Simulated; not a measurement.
# BaSn5: properties at the relaxed cell, part 2 of 2

Aim: for BaSn5, relax it again with other functionals.

DFT PBE, scalar-relativistic, plane waves, PAW. Steps at another level of theory say so in their titles or inputs.

## 4. The cell under PBE+D3(BJ)

Input file input.yaml:

```yaml
crystal:
  lattice:
    - [5.4357996341, 0.0, 0.0]
    - [-2.717899817, 4.707540573, 0.0]
    - [0.0, 0.0, 7.2352829966]
  atoms:
    - { symbol: Ba, position: [0.0, 0.0, 0.5] }
    - { symbol: Sn, position: [0.6666666667, 0.3333333333, 0.7918521371] }
    - { symbol: Sn, position: [0.0, 0.0, 0.0] }
    - { symbol: Sn, position: [0.6666666667, 0.3333333333, 0.2081478629] }
    - { symbol: Sn, position: [0.3333333333, 0.6666666667, 0.2081478629] }
    - { symbol: Sn, position: [0.3333333333, 0.6666666667, 0.7918521371] }
basis:
  ecutwfc: 420
kpoints:
  mp_grid: { grid: [12, 12, 6] }
hamiltonian:
  xc: pbe
  dispersion: d3bj
scf:
  occupations: { method: gaussian, width: 0.1 }
output:
  forces: true
  stress: true
  eigenvalues: true
relax:
  adjacent_minimum: "off"
  f_tol: 0.005
  max_steps: 50
  cell: { stress_tol: 0.05 }
```

Launch:

```
> dft run input.yaml --threads 2 --pin off --max-ram 5120MiB --backend cpu --events-out ev --progress --plain --runs-dir out
```

Log:

```text
Warning: RAYON_NUM_THREADS=2 ignored (pool sized by the plan → 2); use --threads N
Engine: dft, aarch64-unknown-linux-gnu
Pseudopotentials: kind: paw
Pseudopotential: Ba, paw, valence charge 10, recommended cutoff 420 eV (normal), Ba.paw
Pseudopotential: Sn, paw, valence charge 14, recommended cutoff 420 eV (normal), Sn.paw
Functional definition: PBE
  parameter kappa = 0.804
  parameter beta = 0.06672455060314922
  exchange = pbe_x(kappa = kappa, mu = beta*pi^2/3)
  correlation = pbe_c(beta = beta)
Crystal: 6 atoms, lattice volume = 185.145 Å³
Basis set: ecut = 420 eV, 3571 PW (Γ), exchange–correlation on 80×80×100 points (8 copies of the dense FFT grid, shifted against one another)
Bands: 48, of which v1, the nominal top of the filled ones, is band 40 counted from 1 (39 counted from 0)
Symmetry: 24 space group operations
Space group: P6/mmm (ITA 191), of the structure as read, at distance tolerance 5.7e-5 Å
k-points: 76 of 864
Non-local potential: Ba, projectors of the file, l = 0: 3, l = 1: 2, l = 2: 2, l = 3: 2
Non-local potential: Sn, projectors of the file, l = 0: 2, l = 1: 2, l = 2: 2, l = 3: 2
PAW form: soft (Blöchl's): semilocal exchange-correlation on the pseudo side does not see the compensation charge
PAW one-centre angular grid: Ba, 194 points (default); XC on 64 Gauss nodes
PAW one-centre angular grid: Sn, 590 points (default); XC on 64 Gauss nodes
Initial density: superposition of atomic densities (neutral atoms: chi_scale 0, normalization atom), corrected by the library's trained network
Initial wavefunctions: pseudopotential atomic-orbital guess
Functional: x = pbe(κ = 0.804, μ = 0.2195149727645171), c = pbe(β = 0.06672455060314922)
SCF iter   1: F=—  HF=-36074.575627 eV  |F-HF|=—  |Δ(HF+E_count)|=         —  Δρ=1.45e-3  dr2=9.54e-3  ethr=1.77e-3  ⟨swp⟩=9.4  Hψ=16669  notcnv=0  defer=1
preconditioner: auto → Kerker (q_TF=auto, 2.372 Å⁻¹)  [metal: Δε(μ)=0.009 eV  Ē_g=18.034 eV  σ=0.100 eV  W_gap=0.05  n_scr=40 (ndim 8)  ℏωp=24.1 eV  f_vac=0.000  D(μ)=3.17/eV (n_scr^D=22)]
SCF iter   2: F=—  HF=-36074.571510 eV  |F-HF|=—  |Δ(HF+E_count)|=   4.12e-3  Δρ=1.01e-3  dr2=6.69e-3  ethr=1.19e-5  ⟨swp⟩=2.6  Hψ=7233  notcnv=0  defer=2
SCF iter   3: F=—  HF=-36074.570795 eV  |F-HF|=—  |Δ(HF+E_count)|=   7.15e-4  Δρ=4.42e-4  dr2=1.09e-3  ethr=8.36e-6  ⟨swp⟩=2.2  Hψ=4628  notcnv=0  defer=4
SCF iter   4: F=—  HF=-36074.570510 eV  |F-HF|=—  |Δ(HF+E_count)|=   2.85e-4  Δρ=1.73e-4  dr2=1.31e-4  ethr=1.36e-6  ⟨swp⟩=2.9  Hψ=6457  notcnv=0  defer=4
SCF iter   5: F=—  HF=-36074.570498 eV  |F-HF|=—  |Δ(HF+E_count)|=   1.21e-5  Δρ=6.50e-5  dr2=2.75e-5  ethr=1.64e-7  ⟨swp⟩=2.0  Hψ=6470  notcnv=0  defer=4
SCF iter   6: F=—  HF=-36074.570489 eV  |F-HF|=—  |Δ(HF+E_count)|=   8.98e-6  Δρ=3.31e-5  dr2=3.24e-6  ethr=3.44e-8  ⟨swp⟩=2.0  Hψ=4054  notcnv=0  defer=3
SCF iter   7: F=—  HF=-36074.570488 eV  |F-HF|=—  |Δ(HF+E_count)|=   1.04e-6  Δρ=1.07e-5  dr2=3.62e-7  ethr=4.05e-9  ⟨swp⟩=2.3  Hψ=6298  notcnv=0  defer=3
SCF iter   8: F=-36074.570488 eV  HF=-36074.570488 eV  |F-HF|=1.32e-8  |Δ(HF+E_count)|=   1.15e-7  Δρ=1.85e-6  dr2=1.79e-8  ethr=1.25e-10  ⟨swp⟩=10.8  Hψ=18687  notcnv=0
SCF 1 converged in 8 iterations: F = -36074.570488 eV  dr2 = 1.79e-8
relax step   1: F+E_penalty+E_count = -36074.57048805 eV  Δ(F+E_penalty+E_count) = +0.000e0 eV  max|allowed force component| = 5.650e-3 eV/Å  Δτ_max = 0.0000 Å  P = -1.849 GPa  Ω = 185.145 Å³  (8 SCF iters, dr2 threshold 1.00e-7 eV, accepted)
Crystal: 6 atoms, lattice volume = 175.564 Å³
Basis set: ecut = 420 eV, 3437 PW (Γ), exchange–correlation on 80×80×100 points (8 copies of the dense FFT grid, shifted against one another)
Initial density: handed on by an earlier stage of this run
Initial wavefunctions: those handed on with the density
iter 1 solved again at ethr=5.79e-5 eV; its pass at ethr=3.10e-3 eV (dr2=4.63e-2 eV) is discarded
SCF iter   1: F=—  HF=-36074.639094 eV  |F-HF|=—  |Δ(HF+E_count)|=         —  Δρ=2.11e-3  dr2=4.69e-2  ethr=5.79e-5  ⟨swp⟩=1.3  Hψ=21148  notcnv=0
preconditioner: auto → Kerker (q_TF=auto, 2.393 Å⁻¹)  [metal: Δε(μ)=0.006 eV  Ē_g=18.103 eV  σ=0.100 eV  W_gap=0.04  n_scr=40 (ndim 8)  ℏωp=24.8 eV  f_vac=0.000  D(μ)=3.01/eV (n_scr^D=20)]
SCF iter   2: F=—  HF=-36074.633301 eV  |F-HF|=—  |Δ(HF+E_count)|=   5.79e-3  Δρ=1.48e-3  dr2=2.49e-2  ethr=5.79e-5  ⟨swp⟩=1.0  Hψ=3650  notcnv=0
SCF iter   3: F=—  HF=-36074.627324 eV  |F-HF|=—  |Δ(HF+E_count)|=   5.98e-3  Δρ=3.67e-4  dr2=7.43e-4  ethr=3.11e-5  ⟨swp⟩=2.0  Hψ=4250  notcnv=0
SCF iter   4: F=—  HF=-36074.627219 eV  |F-HF|=—  |Δ(HF+E_count)|=   1.04e-4  Δρ=1.64e-4  dr2=7.18e-5  ethr=9.29e-7  ⟨swp⟩=2.0  Hψ=4471  notcnv=0
SCF iter   5: F=—  HF=-36074.627219 eV  |F-HF|=—  |Δ(HF+E_count)|=   7.10e-7  Δρ=3.28e-5  dr2=4.83e-6  ethr=8.97e-8  ⟨swp⟩=2.1  Hψ=4810  notcnv=0
SCF iter   6: F=-36074.627218 eV  HF=-36074.627218 eV  |F-HF|=1.35e-7  |Δ(HF+E_count)|=   3.44e-7  Δρ=1.11e-5  dr2=3.28e-7  ethr=7.50e-10  ⟨swp⟩=9.9  Hψ=20409  notcnv=0
SCF 2 converged in 6 iterations: F = -36074.627218 eV  dr2 = 3.28e-7
relax step   2: F+E_penalty+E_count = -36074.62721816 eV  Δ(F+E_penalty+E_count) = -5.673e-2 eV  max|allowed force component| = 4.370e-2 eV/Å  Δτ_max = 0.0192 Å  P = +0.156 GPa  Ω = 175.564 Å³  energy of the carried Pulay correction = +1.337e-3 eV  (6 SCF iters, dr2 threshold 6.00e-7 eV, accepted)
Crystal: 6 atoms, lattice volume = 175.710 Å³
iter 1 solved again at ethr=3.85e-7 eV; its pass at ethr=3.10e-3 eV (dr2=3.08e-4 eV) is discarded
SCF iter   1: F=—  HF=-36074.628549 eV  |F-HF|=—  |Δ(HF+E_count)|=         —  Δρ=4.34e-4  dr2=3.43e-4  ethr=3.85e-7  ⟨swp⟩=3.1  Hψ=18770  notcnv=0
preconditioner: auto → Kerker (q_TF=auto, 2.393 Å⁻¹)  [metal: Δε(μ)=0.014 eV  Ē_g=18.153 eV  σ=0.100 eV  W_gap=0.08  n_scr=40 (ndim 8)  ℏωp=24.7 eV  f_vac=0.000  D(μ)=3.19/eV (n_scr^D=22)]
SCF iter   2: F=—  HF=-36074.628504 eV  |F-HF|=—  |Δ(HF+E_count)|=   4.46e-5  Δρ=2.64e-4  dr2=1.54e-4  ethr=3.85e-7  ⟨swp⟩=1.0  Hψ=3651  notcnv=0
SCF iter   3: F=—  HF=-36074.628466 eV  |F-HF|=—  |Δ(HF+E_count)|=   3.80e-5  Δρ=3.87e-5  dr2=1.28e-5  ethr=1.93e-7  ⟨swp⟩=2.0  Hψ=4378  notcnv=0
SCF iter   4: F=—  HF=-36074.628465 eV  |F-HF|=—  |Δ(HF+E_count)|=   1.32e-6  Δρ=1.50e-5  dr2=7.83e-7  ethr=1.59e-8  ⟨swp⟩=2.3  Hψ=4923  notcnv=0
SCF iter   5: F=-36074.628465 eV  HF=-36074.628465 eV  |F-HF|=2.03e-8  |Δ(HF+E_count)|=   2.62e-7  Δρ=4.99e-6  dr2=6.61e-8  ethr=1.49e-10  ⟨swp⟩=8.1  Hψ=19028  notcnv=0
SCF 3 converged in 5 iterations: F = -36074.628465 eV  dr2 = 6.61e-8
relax step   3: F+E_penalty+E_count = -36074.62846454 eV  Δ(F+E_penalty+E_count) = -1.246e-3 eV  max|allowed force component| = 1.159e-2 eV/Å  Δτ_max = 0.0117 Å  P = -0.009 GPa  Ω = 175.710 Å³  energy of the carried Pulay correction = +1.316e-3 eV  (5 SCF iters, dr2 threshold 1.19e-7 eV, accepted)
Crystal: 6 atoms, lattice volume = 175.734 Å³
iter 1 solved again at ethr=4.10e-9 eV; its pass at ethr=3.10e-3 eV (dr2=3.28e-6 eV) is discarded
SCF iter   1: F=—  HF=-36074.628499 eV  |F-HF|=—  |Δ(HF+E_count)|=         —  Δρ=5.38e-5  dr2=4.03e-6  ethr=4.10e-9  ⟨swp⟩=3.4  Hψ=18522  notcnv=0
preconditioner: auto → Kerker (q_TF=auto, 2.393 Å⁻¹)  [metal: Δε(μ)=0.008 eV  Ē_g=18.160 eV  σ=0.100 eV  W_gap=0.05  n_scr=40 (ndim 8)  ℏωp=24.7 eV  f_vac=0.000  D(μ)=3.21/eV (n_scr^D=22)]
SCF iter   2: F=—  HF=-36074.628502 eV  |F-HF|=—  |Δ(HF+E_count)|=   2.52e-6  Δρ=3.24e-5  dr2=1.99e-6  ethr=4.10e-9  ⟨swp⟩=1.0  Hψ=3648  notcnv=0
SCF iter   3: F=—  HF=-36074.628502 eV  |F-HF|=—  |Δ(HF+E_count)|=   3.30e-7  Δρ=4.88e-6  dr2=2.20e-7  ethr=2.49e-9  ⟨swp⟩=2.0  Hψ=4023  notcnv=0
SCF iter   4: F=—  HF=-36074.628502 eV  |F-HF|=—  |Δ(HF+E_count)|=   3.07e-8  Δρ=2.83e-6  dr2=4.47e-8  ethr=2.76e-10  ⟨swp⟩=2.0  Hψ=4179  notcnv=0
SCF iter   5: F=-36074.628502 eV  HF=-36074.628502 eV  |F-HF|=4.07e-10  |Δ(HF+E_count)|=   7.23e-9  Δρ=6.75e-7  dr2=1.07e-9  ethr=1.09e-11  ⟨swp⟩=4.8  Hψ=17952  notcnv=0
SCF 4 converged in 5 iterations: F = -36074.628502 eV  dr2 = 1.07e-9
relax step   4: F+E_penalty+E_count = -36074.62850164 eV  Δ(F+E_penalty+E_count) = -3.711e-5 eV  max|allowed force component| = 1.130e-3 eV/Å  Δτ_max = 0.0015 Å  P = -0.002 GPa  Ω = 175.734 Å³  energy of the carried Pulay correction = +1.312e-3 eV  (5 SCF iters, dr2 threshold 8.74e-9 eV, accepted)
Basis set: ecut = 420 eV, 3437 PW (Γ), exchange–correlation on 72×72×96 points (8 copies of the dense FFT grid, shifted against one another)
Initial wavefunctions: pseudopotential atomic-orbital guess (no wavefunctions were taken with the density)
iter 1 solved again at ethr=8.86e-7 eV; its pass at ethr=3.10e-3 eV (dr2=7.09e-4 eV) is discarded
SCF iter   1: F=—  HF=-36074.627217 eV  |F-HF|=—  |Δ(HF+E_count)|=         —  Δρ=4.39e-5  dr2=5.13e-7  ethr=8.86e-7  ⟨swp⟩=3.0  Hψ=24522  notcnv=0
eigensolver tolerance schedule: the retry pair's looser diagonalisation over-reported the residual by 1380.60 of it (diagonalisation noise at 0.65 of the residual, at the tolerance the schedule requests for it); recorded, not acted on — ethr = c·dr2/N_el stays at c = 1.0e-1
preconditioner: auto → Kerker (q_TF=auto, 2.393 Å⁻¹)  [metal: Δε(μ)=0.008 eV  Ē_g=18.159 eV  σ=0.100 eV  W_gap=0.04  n_scr=40 (ndim 8)  ℏωp=24.7 eV  f_vac=0.000  D(μ)=3.21/eV (n_scr^D=22)]
SCF iter   2: F=—  HF=-36074.627224 eV  |F-HF|=—  |Δ(HF+E_count)|=   7.48e-6  Δρ=2.29e-5  dr2=1.46e-7  ethr=6.41e-10  ⟨swp⟩=3.0  Hψ=7470  notcnv=0
SCF iter   3: F=—  HF=-36074.627224 eV  |F-HF|=—  |Δ(HF+E_count)|=   3.32e-7  Δρ=4.07e-6  dr2=1.73e-8  ethr=1.82e-10  ⟨swp⟩=2.0  Hψ=6633  notcnv=0
SCF iter   4: F=—  HF=-36074.627224 eV  |F-HF|=—  |Δ(HF+E_count)|=   2.66e-9  Δρ=9.75e-7  dr2=6.43e-10  ethr=2.16e-11  ⟨swp⟩=2.0  Hψ=6633  notcnv=0
SCF iter   5: F=-36074.627224 eV  HF=-36074.627224 eV  |F-HF|=3.64e-11  |Δ(HF+E_count)|=  9.17e-10  Δρ=1.45e-7  dr2=4.92e-11  ethr=1.00e-12  ⟨swp⟩=5.3  Hψ=19406  notcnv=0
SCF 5 converged in 5 iterations: F = -36074.627224 eV  dr2 = 4.92e-11
relax step   5: F+E_penalty+E_count = -36074.62722432 eV  Δ(F+E_penalty+E_count) = +1.277e-3 eV  max|allowed force component| = 1.321e-3 eV/Å  Δτ_max = 0.0000 Å  P = -0.003 GPa  Ω = 175.734 Å³  stress off target by 7.53e-3 GPa  SCF on the basis re-selected at this cell (its energy is not comparable with the rows above)  (5 SCF iters)
basis re-selected at this cell: Δ(F+E_penalty+E_count) = +1.277e-3 eV, ΔP = -0.001 GPa vs the last step (what re-selecting the basis moved, of the pressure what is left beyond the Pulay correction that the steps carried, after the strain that the cell walked since its last selection, with what the two solves' SCF thresholds leave and, on support functions, any second-order correction that the steps lacked; it is no measure of the basis error at this ecutwfc). The dense FFT grid was sized anew with the basis: this SCF ran on 36×36×48 points, the steps before it on 40×40×50, so part of this shift can come from that change (see relax.cell in the input reference). This SCF's stress stands 7.53e-3 GPa from its target on what of the cell is left free (relax.cell.stress_tol is 5.00e-2 GPa) and its largest allowed force component is 1.32e-3 eV/Å (relax.f_tol is 5.00e-3 eV/Å): within both
SCF converged after 5 iterations
Free energy (F): -36074.627224 eV
Harris-Foulkes:  -36074.627224 eV  (|F-HF|=3.64e-11)
Internal energy: -36074.611178 eV  (E = F + TS)
E sigma→0 (E₀):  -36074.619201 eV
Entropy (-TS):   -0.016046 eV (-2.674 meV/atom)
Fermi energy:    10.625121 eV
--- Per-component energies (eV) ---
  E_band       = -451.390927
  E_kinetic    = 1103.597787
  E_local      = -5141.191941  (includes V_loc(G=0)·N_el)
  E_nonlocal   = -105.281834
  E_hartree    = 3059.512892
  E_xc         = -2083.156134
  E_vxc        = -618.798417  (∫ρ·V_xc dr)
  E_paw        = -25905.261576  (= ΣΔE_a)
  E_vpaw       = -1808.742633  (= ΣTr[D̂ρ^β])
  E_aug_tail   = -0.000004  (compensation charges beyond the density's cutoff)
  E_ewald      = -7000.604594
  E_disp       = -2.225774  (pairwise vdW)
  E_smearing   = -0.016046  (= −TS)
  E_closure    = 0.000000  (closes the sum)
  Σ components = -36074.627224   (vs F -36074.627224, Δ=0.00e0)
--- Forces (eV/Å), atoms counted from 1 ---
  atom   1  Ba     0.00000000    -0.00000000     0.00000000
  atom   2  Sn    -0.00000000    -0.00000000    -0.00132061
  atom   3  Sn     0.00000000     0.00000000     0.00000000
  atom   4  Sn    -0.00000000    -0.00000000     0.00132061
  atom   5  Sn     0.00000000     0.00000000     0.00132061
  atom   6  Sn     0.00000000     0.00000000    -0.00132061
  max |Σ_I F_I| component: 2.78e-17 eV/Å
--- Stress (GPa, compression-positive) ---
       -0.007530       0.000000       0.000000
        0.000000      -0.007530       0.000000
        0.000000       0.000000       0.006221
  P = ⅓ Tr σ = -0.0029 GPa (-0.029 kbar)
--- Band table (eV; the first three rows and the last of 76) ---
  k-point 0: bands = ["-17.3971", "-10.9320", "-10.9017", "-10.9017", "-10.8419", "-10.8419", "-10.8348", "-10.8348", "-10.8296", "-10.8296", "-10.8083", "-10.7811", "-10.7699", "-10.7699", "-10.7578", "-10.7578", "-10.7512", "-10.7512", "-10.7483", "-10.7483", "-10.7254", "-10.7093", "-10.7093", "-10.6666", "-10.6666", "-10.5830", "-2.8149", "-2.6601", "-2.6601", "-0.1094", "2.8100", "4.7963", "5.3619", "7.4929", "7.8070", "7.8728", "7.8728", "8.9015", "8.9015", "9.7466", "9.7466", "10.6178", "11.0465", "11.0465", "11.1535", "12.8921", "12.8921", "13.2969"]
  k-point 1: bands = ["-17.3970", "-10.9297", "-10.9012", "-10.9012", "-10.8419", "-10.8419", "-10.8349", "-10.8349", "-10.8297", "-10.8297", "-10.8056", "-10.7817", "-10.7695", "-10.7695", "-10.7570", "-10.7570", "-10.7521", "-10.7521", "-10.7481", "-10.7481", "-10.7278", "-10.7099", "-10.7099", "-10.6670", "-10.6670", "-10.5858", "-2.8308", "-2.6597", "-2.6597", "-0.0207", "2.5896", "4.9734", "5.4049", "7.5932", "7.7308", "7.9428", "7.9428", "8.8155", "8.8155", "9.5477", "9.5477", "10.5229", "11.0189", "11.2990", "11.2990", "13.2005", "13.2005", "13.3197"]
  k-point 2: bands = ["-17.3968", "-10.9247", "-10.9002", "-10.9002", "-10.8417", "-10.8417", "-10.8351", "-10.8351", "-10.8298", "-10.8298", "-10.8000", "-10.7830", "-10.7684", "-10.7684", "-10.7553", "-10.7553", "-10.7542", "-10.7542", "-10.7476", "-10.7476", "-10.7329", "-10.7112", "-10.7112", "-10.6677", "-10.6677", "-10.5915", "-2.8614", "-2.6589", "-2.6589", "0.1839", "2.1840", "5.2801", "5.5054", "7.2266", "8.1337", "8.1337", "8.3365", "8.6721", "8.6721", "9.1439", "9.1439", "9.6654", "11.9089", "11.9089", "11.9142", "12.1830", "13.8876", "13.8876"]
  k-point 75: bands = ["-17.3935", "-10.9229", "-10.9100", "-10.9100", "-10.9092", "-10.8646", "-10.8489", "-10.8489", "-10.8215", "-10.8215", "-10.7996", "-10.7996", "-10.7896", "-10.7896", "-10.7650", "-10.7626", "-10.7436", "-10.7328", "-10.7328", "-10.7162", "-10.7162", "-10.6810", "-10.6590", "-10.6523", "-10.6214", "-10.6214", "-2.7659", "-2.7585", "-2.7585", "2.1564", "2.1564", "3.1518", "3.9154", "3.9154", "6.8395", "9.3597", "9.4499", "9.4499", "10.0481", "10.0481", "11.0854", "11.0854", "11.1362", "12.9156", "12.9156", "15.1137", "15.1137", "15.1731"]
--- Relaxed structure (4 steps of the walk, 4 accepted, 1 SCFs on fresh bases) ---
  F+E_penalty+E_count = -36074.62722432 eV   max|allowed force component| = 1.321e-3 eV/Å   (the final SCF, on the basis selected at the relaxed cell)
  cell:  # Å, volume = 175.7341 Å³
    - [5.36304783576003, -2.848112729457043e-11, 0.0]
    - [-2.6815239178553494, 4.64453566749358, 0.0]
    - [0.0, 0.0, 7.055081124081545]
  atoms:
    - { symbol: Ba, position: [-2.5479005088963794e-35, -4.886662763256265e-35, 0.49999999999999994] }
    - { symbol: Sn, position: [0.6666666666666665, 0.3333333333333333, 0.7877773588641881] }
    - { symbol: Sn, position: [4.3638805421162946e-35, 7.386815804925406e-35, -1.5983926514848483e-19] }
    - { symbol: Sn, position: [0.6666666666666665, 0.3333333333333333, 0.21222264113581188] }
    - { symbol: Sn, position: [0.3333333333333333, 0.6666666666666665, 0.21222264113581188] }
    - { symbol: Sn, position: [0.3333333333333333, 0.6666666666666665, 0.7877773588641881] }
```

It took 1.8 min on 2 threads of Arm Neoverse V1, shared host; peak memory 0.79 GiB.

Relaxation path:

| step | energy from step 1 (eV/cell) | largest force component (eV/Å) | pressure (GPa) | volume (Å³) |
| --- | --- | --- | --- | --- |
| 1 | 0.0000 | 0.0056 | -1.85 | 185.15 |
| 2 | -0.0567 | 0.0437 | 0.16 | 175.56 |
| 3 | -0.0580 | 0.0116 | -0.01 | 175.71 |
| 4 | -0.0580 | 0.0011 | 0.00 | 175.73 |
| 5 | -0.0567 | 0.0013 | 0.00 | 175.73 |

Step 1 is the start. Step 5 repeats the geometry before it on a plane-wave basis chosen anew for that cell, so its energy need not be comparable with the rows above.

|  | before | after | change |
| --- | --- | --- | --- |
| a (Å) | 5.436 | 5.363 | -1.3 % |
| b (Å) | 5.436 | 5.363 | -1.3 % |
| c (Å) | 7.235 | 7.055 | -2.5 % |
| volume (Å³/atom) | 30.86 | 29.29 | -5.1 % |
| shortest distance (Å) | 3.012 | 2.994 | -0.6 % |
| space group (0.01 Å) | P6/mmm | P6/mmm | same |

The run keeps the 24 symmetry operations of the start, so it could not have lowered the symmetry.

## 5. Variant: xc_grid 2, mp_grid.grid [18, 18, 9], dr2_threshold 1.0e-09

Input file input.yaml:

```yaml
crystal:
  lattice:
    - [5.3630478358, 0.0, 0.0]
    - [-2.6815239179, 4.6445356675, 0.0]
    - [0.0, 0.0, 7.0550811241]
  atoms:
    - { symbol: Ba, position: [0.0, 0.0, 0.5] }
    - { symbol: Sn, position: [0.6666666667, 0.3333333333, 0.7877773589] }
    - { symbol: Sn, position: [0.0, 0.0, 0.0] }
    - { symbol: Sn, position: [0.6666666667, 0.3333333333, 0.2122226411] }
    - { symbol: Sn, position: [0.3333333333, 0.6666666667, 0.2122226411] }
    - { symbol: Sn, position: [0.3333333333, 0.6666666667, 0.7877773589] }
basis:
  ecutwfc: 420
  xc_grid: 2
kpoints:
  mp_grid: { grid: [18, 18, 9] }
hamiltonian:
  xc: pbe
  dispersion: d3bj
scf:
  occupations: { method: gaussian, width: 0.1 }
  convergence: { dr2_threshold: 1.0e-09 }
output:
  forces: true
  eigenvalues: true
  stress: true
```

Launch:

```
> dft run input.yaml --threads 2 --pin off --max-ram 5120MiB --backend cpu --events-out ev --progress --plain --runs-dir out
```

Log, cut to the lines that bear on the results:

```text
Warning: output.stress: scf.convergence.dr2_threshold = 1e-9 eV is looser than the 6e-10 eV advised for a printed stress (1e-10 eV for each atom of the cell: 6). What an SCF threshold leaves in a stress goes as its square root, and in the free energy as the threshold itself, and one [...]
Warning: RAYON_NUM_THREADS=2 ignored (pool sized by the plan → 2); use --threads N
[...]
Pseudopotentials: kind: paw
Pseudopotential: Ba, paw, valence charge 10, recommended cutoff 420 eV (normal), Ba.paw
Pseudopotential: Sn, paw, valence charge 14, recommended cutoff 420 eV (normal), Sn.paw
[...]
Fermi energy:    10.618121 eV
[...]
--- Forces (eV/Å), atoms counted from 1 ---
  atom   1  Ba     0.00000000    -0.00000000     0.00000000
  atom   2  Sn    -0.00000000    -0.00000000     0.00129379
  atom   3  Sn     0.00000000    -0.00000000     0.00000000
  atom   4  Sn    -0.00000000    -0.00000000    -0.00129379
  atom   5  Sn     0.00000000     0.00000000    -0.00129379
  atom   6  Sn    -0.00000000     0.00000000     0.00129379
[...]
--- Stress (GPa, compression-positive) ---
        0.082517       0.000000       0.000000
        0.000000       0.082517       0.000000
        0.000000       0.000000      -0.124347
  P = ⅓ Tr σ = 0.0136 GPa (0.136 kbar)
--- Band table (eV; the first three rows and the last of 185) ---
[...]
```

It took 55 s on 2 threads of Arm Neoverse V1, shared host; peak memory 1.2 GiB.

| run | ending | energy change | pressure (GPa) | gap (eV) | force (eV/Å) | cycles | time |
| --- | --- | --- | --- | --- | --- | --- | --- |
| step 4 | converged | 0 | 0.0 | 0.00 | 0.00 | - | 1.8 min |
| variant | converged | 0.0 meV/atom | 0.0 | 0.00 | 0.00 | 9 | 55 s |

Changing the numerical grids, k-point mesh and convergence setting leaves the energy as it was (0.0 meV/atom).

## 6. One structure, several functionals

Lengths are those of the vectors of the cell that was run.

| functional | a (Å) | b (Å) | c (Å) | volume (Å³/atom) | against the listed cell | gap on the mesh (eV) |
| --- | --- | --- | --- | --- | --- | --- |
| PBE | 5.436 | 5.436 | 7.235 | 30.86 | +0.7 % | 0.00 |
| LDA | 5.284 | 5.284 | 6.973 | 28.10 | -8.3 % | 0.00 |
| PBE+D3(BJ) | 5.363 | 5.363 | 7.055 | 29.29 | -4.4 % | 0.00 |

## 7. What came out

The summary covers parts 1 to 2.

| quantity | value |
| --- | --- |
| step 3, run with lower_state_search standard, chi_scale 0.1 (against step 2) | 0.0 meV/atom |
| step 5, run with xc_grid 2, mp_grid.grid [18, 18, 9], dr2_threshold 1.0e-09 (against step 4) | 0.0 meV/atom |

The volumes rise in the order LDA, PBE+D3(BJ), PBE, over 9.8 %. Against the measured lattice constant a of BaSn5, 5.368 Å (300 K; powder; “Physical properties of single crystalline BaSn5”, 2012, arxiv:1201.5861), the calculated 5.284 Å is off by -1.6 %. 2 values of this kind are on record (5.368 to 5.37 Å); this one was drawn at random, those with a stated uncertainty first. That is the cell relaxed with LDA. Against the measured lattice constant c of BaSn5, 7.097 Å (300 K; powder; “Physical properties of single crystalline BaSn5”, 2012, arxiv:1201.5861), the calculated 6.973 Å is off by -1.7 %. The calculation is for a static lattice.
